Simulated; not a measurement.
# C2H6OSi: single points with varied inputs, part 2 of 2

Gaussian basis; the settings change from run to run.

## (7) wB97M-V/6-31G

Options: atoms shaken by 0.15 Å, the search for lower states set to off.

in.yaml reads:

```yaml
crystal:
  periodic: [false, false, false]
  atoms:
    - {symbol: C, position_ang: [-0.952693, 0.354349, -0.901394]}
    - {symbol: C, position_ang: [-0.606400, -0.505054, -0.040806]}
    - {symbol: O, position_ang: [1.023940, -0.841349, -0.232193]}
    - {symbol: Si, position_ang: [0.993362, -0.404318, 1.072514]}
    - {symbol: H, position_ang: [-0.039530, 1.380346, -1.126809]}
    - {symbol: H, position_ang: [-1.740186, 0.948308, -0.627101]}
    - {symbol: H, position_ang: [-0.992700, 0.263955, -1.963788]}
    - {symbol: H, position_ang: [-1.351942, -1.252085, -0.131541]}
    - {symbol: H, position_ang: [1.285742, -1.458561, 2.390573]}
    - {symbol: H, position_ang: [1.754755, 0.716285, 1.535426]}
basis:
  gaussian: {orbitals: 6-31G}
hamiltonian: {xc: {name: wB97M-V}}
scf: {lower_state_search: off}
output: {forces: true}
```

The run is started by

```
dft run in.yaml --threads 2 --pin off --events-out ev --progress --plain --max-ram 4352MiB
```

The log of the run:

```text
Functional definition: wB97M-V
  name "wB97M-V"
  cite "Mardirossian & Head-Gordon, J. Chem. Phys. 144, 214110 (2016) doi:10.1063/1.4952647"
  cite "Becke, J. Chem. Phys. 107, 8554 (1997) doi:10.1063/1.475007"
  cite "Vydrov & Van Voorhis, J. Chem. Phys. 133, 244103 (2010) doi:10.1063/1.3521275"
  # Of w^i u^j: cxij and so on, Table III.
  parameter omega = 0.3/bohr
  parameter cx = 0.15
  parameter cx01 = 1.007
  parameter cx10 = 0.259
  parameter css00 = 0.443
  parameter css04 = -1.437
  parameter css10 = -4.535
  parameter css20 = -3.390
  parameter css43 = 4.278
  parameter cos00 = 1.000
  parameter cos10 = 1.358
  parameter cos20 = 2.924
  parameter cos21 = -8.812
  parameter cos60 = -1.390
  parameter cos61 = 9.142
  parameter b = 6.0
  parameter c = 0.01
  gx(w, u) = 1 - cx + cx01*u + cx10*w
  gss(w, u) = css00 + css04*u^4 + css10*w + css20*w^2 + css43*w^4*u^3
  gos(w, u) = cos00 + cos10*w + (cos20 + cos21*u)*w^2 + (cos60 + cos61*u)*w^6
  exchange = spin_sum(e_x_unif_sr(omega)*gx(b97_w, b97_u_x)) + cx*exact_x_sr(omega) + exact_x_lr(omega)
  correlation = spin_sum(e_c_pw_mod_same_spin*gss(b97_w, b97_u_same))
      + integral(e_c_pw_mod_opposite_spin*gos(b97_w_opposite, b97_u_opposite)) + vv10(b, c)
these checks for a lower state are left out or cut short: stability, starts, cluster_reference, orbital_swaps, neighbouring_geometries, increment
664 factors; integrals over basis functions are off by at most 1.9e-4 eV
259 factors; integrals over basis functions are off by at most 5.6e-6 eV
mean field evaluation 1: about -12077.3466 eV, gradient 5.2e1 eV
mean field evaluation 2: about -12075.2563 eV, gradient 6.6e1 eV
mean field evaluation 4: about -12082.9558 eV, gradient 2.9e0 eV
mean field evaluation 8: about -12083.0977 eV, gradient 1.6e-1 eV
mean field evaluation 16: about -12083.0980 eV, gradient 6.6e-5 eV
mean field -12083.09800159 eV, -444.0456613404 hartree, gradient 4.8e-6 eV, S^2 0.000000; 0 other end points of the search recorded, 0 dependent functions left out
the calculation of the forces begins
reference -12083.09803884 eV, -444.0456627094 hartree; 20, 20 occupied and 32, 32 virtual orbitals, 664 factors
Total energy: -12083.09803884 eV, -444.0456627094 hartree
Atom 0 at    -0.952693     0.354349    -0.901394 Å, force     2.374810    13.134529    -9.412195 eV/Å
Atom 1 at    -0.606400    -0.505054    -0.040806 Å, force     4.759988    -6.750251     8.028271 eV/Å
Atom 2 at     1.023940    -0.841349    -0.232193 Å, force    -0.172065    -8.523940   -22.891133 eV/Å
Atom 3 at     0.993362    -0.404318     1.072514 Å, force    -1.521859     4.864584    23.655957 eV/Å
Atom 4 at    -0.039530     1.380346    -1.126809 Å, force    -2.244437    -2.545335     1.347052 eV/Å
Atom 5 at    -1.740186     0.948308    -0.627101 Å, force    -2.646545     1.464671     0.849699 eV/Å
Atom 6 at    -0.992700     0.263955    -1.963788 Å, force    -0.572053    -1.702361    -0.968077 eV/Å
Atom 7 at    -1.351942    -1.252085    -0.131541 Å, force     0.333200    -2.500273     0.982238 eV/Å
Atom 8 at     1.285742    -1.458561     2.390573 Å, force    -0.678863     1.110052    -1.741289 eV/Å
Atom 9 at     1.754755     0.716285     1.535426 Å, force     0.367824     1.448326     0.149478 eV/Å
Dipole moment:    -0.400422     0.281625     0.063858 e Å
Checks for a lower state left out: stability, starts, cluster_reference, orbital_swaps, neighbouring_geometries, increment
```

It took 2.7 s on 2 threads of Intel Xeon 6975P-C, shared host.

Largest force 24.427 eV/Å, dipole 2.37 D.

## (8) BHLYP/pcseg-2

This run has atoms shaken by 0.08 Å, D3(BJ) with three-body dispersion, high accuracy.

in.yaml reads:

```yaml
crystal:
  periodic: [false, false, false]
  atoms:
    - {symbol: C, position_ang: [-0.776905, 0.582823, -0.931428]}
    - {symbol: C, position_ang: [-0.345266, -0.490914, -0.008254]}
    - {symbol: O, position_ang: [0.866561, -1.039673, -0.393142]}
    - {symbol: Si, position_ang: [0.942665, -0.325355, 1.236232]}
    - {symbol: H, position_ang: [-0.142240, 1.465865, -1.087297]}
    - {symbol: H, position_ang: [-1.718517, 1.049499, -0.699474]}
    - {symbol: H, position_ang: [-0.910705, 0.230017, -2.069621]}
    - {symbol: H, position_ang: [-1.045579, -1.316482, 0.137375]}
    - {symbol: H, position_ang: [1.177539, -1.282582, 2.399365]}
    - {symbol: H, position_ang: [1.816406, 0.900209, 1.370422]}
basis:
  gaussian: {orbitals: pcseg-2}
hamiltonian: {xc: {name: BHLYP}, dispersion: d3bjatm}
accuracy: high
output: {forces: true}
```

Launched as before.

The log of the run, shortened:

```text
Functional definition: BHLYP
  name "BHLYP"
  cite "Becke, J. Chem. Phys. 98, 1372 (1993) doi:10.1063/1.464304"
  cite "Becke, Phys. Rev. A 38, 3098 (1988) doi:10.1103/PhysRevA.38.3098"
  cite "Lee, Yang & Parr, Phys. Rev. B 37, 785 (1988) doi:10.1103/PhysRevB.37.785"
[...]
3848 factors; integrals over basis functions are off by at most 5.3e-9 eV
[...]
mean field -12094.75391414 eV, -444.4740082259 hartree, gradient 2.4e-8 eV, S^2 0.000000; 0 other end points of the search recorded, 0 dependent functions left out
[...]
reference -12094.75394550 eV, -444.4740093786 hartree; 20, 20 occupied and 188, 188 virtual orbitals, 3848 factors
Total energy: -12095.00125511 eV, -444.4830978389 hartree
Atom 0 at    -0.776905     0.582823    -0.931428 Å, force    -1.059782     0.959016    -3.553711 eV/Å
Atom 1 at    -0.345266    -0.490914    -0.008254 Å, force    -1.511089    -0.142807    -0.373576 eV/Å
Atom 2 at     0.866561    -1.039673    -0.393142 Å, force     2.324169     0.290776     2.234978 eV/Å
Atom 3 at     0.942665    -0.325355     1.236232 Å, force     1.196363    -0.846582    -1.046522 eV/Å
Atom 4 at    -0.142240     1.465865    -1.087297 Å, force     0.453639    -0.754669     0.674289 eV/Å
Atom 5 at    -1.718517     1.049499    -0.699474 Å, force    -0.450243    -0.312747     0.403418 eV/Å
Atom 6 at    -0.910705     0.230017    -2.069621 Å, force     0.323615     0.198302     2.740377 eV/Å
Atom 7 at    -1.045579    -1.316482     0.137375 Å, force    -0.393154     0.700210     0.007368 eV/Å
Atom 8 at     1.177539    -1.282582     2.399365 Å, force    -0.297795     0.573505    -0.894970 eV/Å
Atom 9 at     1.816406     0.900209     1.370422 Å, force    -0.585722    -0.665004    -0.191651 eV/Å
Dipole moment:    -0.157679     0.257582     0.417440 e Å
```

Wall time 26 s (2 threads of Intel Xeon 6975P-C, shared host); peak memory 1.2 GiB.

Largest force 3.830 eV/Å, dipole 2.47 D.

## (9) B2GP-PLYP/def2-mTZVPP

in.yaml reads:

```yaml
crystal:
  periodic: [false, false, false]
  atoms:
    - {symbol: C, position_ang: [-0.766587, 0.610151, -0.976819]}
    - {symbol: C, position_ang: [-0.336702, -0.463262, -0.024228]}
    - {symbol: O, position_ang: [1.001263, -1.022056, -0.310168]}
    - {symbol: Si, position_ang: [0.997182, -0.308246, 1.191373]}
    - {symbol: H, position_ang: [-0.024168, 1.407749, -1.048225]}
    - {symbol: H, position_ang: [-1.711242, 1.049705, -0.646816]}
    - {symbol: H, position_ang: [-0.914669, 0.196199, -1.979242]}
    - {symbol: H, position_ang: [-1.067761, -1.262400, 0.105970]}
    - {symbol: H, position_ang: [1.137874, -1.206638, 2.359264]}
    - {symbol: H, position_ang: [1.768010, 0.947597, 1.331792]}
basis:
  gaussian: {orbitals: def2-mTZVPP}
hamiltonian: {xc: {name: B2GP-PLYP}}
output: {forces: true}
```

Same command.

The log of the run, shortened:

```text
Functional definition: B2GP-PLYP
  name "B2GP-PLYP"
  cite "Karton, Tarnopolsky, Lamère, Schatz & Martin, J. Phys. Chem. A 112, 12868 (2008) doi:10.1021/jp801805p"
  cite "Becke, Phys. Rev. A 38, 3098 (1988) doi:10.1103/PhysRevA.38.3098"
  cite "Lee, Yang & Parr, Phys. Rev. B 37, 785 (1988) doi:10.1103/PhysRevB.37.785"
[...]
1107 factors; integrals over basis functions are off by at most 1.1e-3 eV
[...]
mean field -12080.90323476 eV, -443.9650051472 hartree, gradient 5.3e-6 eV, S^2 0.000000; 0 other end points of the search recorded, 0 dependent functions left out
8 core orbitals not correlated: weight in the atoms' cores, before any rotation towards them, 1.000 or more for the frozen orbitals, at most 0.000 for the correlated occupied ones
reference -12080.90335303 eV, -443.9650094935 hartree; 12, 12 occupied and 99, 99 virtual orbitals, 1107 factors
[...]
Atom 0 at    -0.766587     0.610151    -0.976819 Å, force    -0.064472     0.180022    -0.229908 eV/Å
Atom 1 at    -0.336702    -0.463262    -0.024228 Å, force    -0.499569    -0.043775     0.174297 eV/Å
Atom 2 at     1.001263    -1.022056    -0.310168 Å, force     0.311428    -0.253783    -0.366515 eV/Å
Atom 3 at     0.997182    -0.308246     1.191373 Å, force     0.239444     0.180108     0.522576 eV/Å
Atom 4 at    -0.024168     1.407749    -1.048225 Å, force    -0.077311    -0.100094     0.017160 eV/Å
Atom 5 at    -1.711242     1.049705    -0.646816 Å, force     0.099669    -0.048726    -0.023995 eV/Å
Atom 6 at    -0.914669     0.196199    -1.979242 Å, force     0.023930     0.040150     0.129173 eV/Å
Atom 7 at    -1.067761    -1.262400     0.105970 Å, force     0.097590     0.088733    -0.051929 eV/Å
Atom 8 at     1.137874    -1.206638     2.359264 Å, force    -0.013198     0.157648    -0.171578 eV/Å
Atom 9 at     1.768010     0.947597     1.331792 Å, force    -0.117510    -0.200282     0.000720 eV/Å
Dipole moment:    -0.169042     0.215863     0.290460 e Å
```

Wall time 7 s (2 threads of Intel Xeon 6975P-C, shared host); peak memory 0.31 GiB.

Largest force 0.602 eV/Å, dipole 1.92 D.

## (10) The runs in one table

```tsv
level	charge	multiplicity	geometry	functions	energy (eV)	time
PBE0/aug-cc-pVDZ	0	1	relaxed	150	-12088.136	4.1 s
r2SCAN0/ANO-RCC-VTZP	0	1	relaxed	208	-12113.213	8 s
B2PLYP/x2c-TZVPPall	0	1	shaken	219	-12107.933	65 s
SPW92/aug-cc-pVTZ	0	1	relaxed	326	-12031.109	5.5 s
B2PLYP/def2-TZVPP	0	1	scaled	219	-12089.171	15 s
wB97M-V/6-31G	0	1	shaken	52	-12083.098	2.7 s
BHLYP/pcseg-2	0	1	shaken	208	-12095.001	26 s
B2GP-PLYP/def2-mTZVPP	0	1	relaxed	119	-12087.809	7 s
```

## (11) Results

The summary covers parts 1 to 2.

```
                                         quantity                      value
                                             runs                          8
                                         quickest       wB97M-V/6-31G, 2.7 s
                                          slowest  B2PLYP/x2c-TZVPPall, 65 s
spread of total energies, same state and geometry                    82.1 eV
                  dipole, same state and geometry             1.69 to 1.92 D
```

In words: Run time spans a factor of 24, from wB97M-V/6-31G to B2PLYP/x2c-TZVPPall. The jobs differ in tasks and options as well as level. The totals spread over 82 eV; they can't be compared across methods or bases. Some of these runs are scalar-relativistic and others not, which shifts the totals of all-electron atoms past neon by eV; core potentials, where a basis has them, take the core out of the total altogether. At the PBE0-D4/def2-TZVP geometry and in the same state, runs without warnings or point charges leave forces up to 1.43 eV/Å (PBE0/aug-cc-pVDZ), against 24.4 eV/Å where the atoms were moved. At that geometry and state the dipole changes by 13 % between the lowest and highest value.
